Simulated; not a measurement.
# BiO2: equation of state with LDA

BiO2:

```
Bi O
1.0
     0.00000    2.75570    2.75570
     2.75570    0.00000    2.75570
     2.75570    2.75570    0.00000
Bi O
1 2
Cartesian
  0.0000 0.0000 0.0000
  1.3778 1.3778 1.3778
  4.1335 4.1335 4.1335
```

The cell comes from a database or a generator and needn't be the stable form of this composition.

```yaml
Program: an electronic-structure code
Task: equation of state
Functional: LDA
Potentials_or_basis: built-in PAW
Cutoff: 420 eV
Density_cutoff: 1680 eV
k_mesh: 8 × 8 × 8
Occupations: fermi-dirac, width 0.05 eV
Spin: no spin polarisation
```

- Equilibrium volume: 13.10 Å³/atom (rough: see the caveat)
- Bulk modulus: 164 GPa (rough)

Energy against volume, from the lowest point:
| volume (Å³/atom) | energy (meV/atom) |
| --- | --- |
| 13.114 | 0.00 |
| 13.393 | 3.21 |
| 13.672 | 11.55 |
| 13.951 | 24.93 |
| 14.230 | 42.42 |
| 14.509 | 63.76 |
| 14.788 | 88.40 |


Caveat: the minimum lies near or beyond the end of the volumes run.

A run of the LDA equation of state behind this (3 atoms in its input) needed 16 s of wall time on one thread of Intel Xeon at 2.3 GHz. The host was shared with other jobs. The program was a development build.
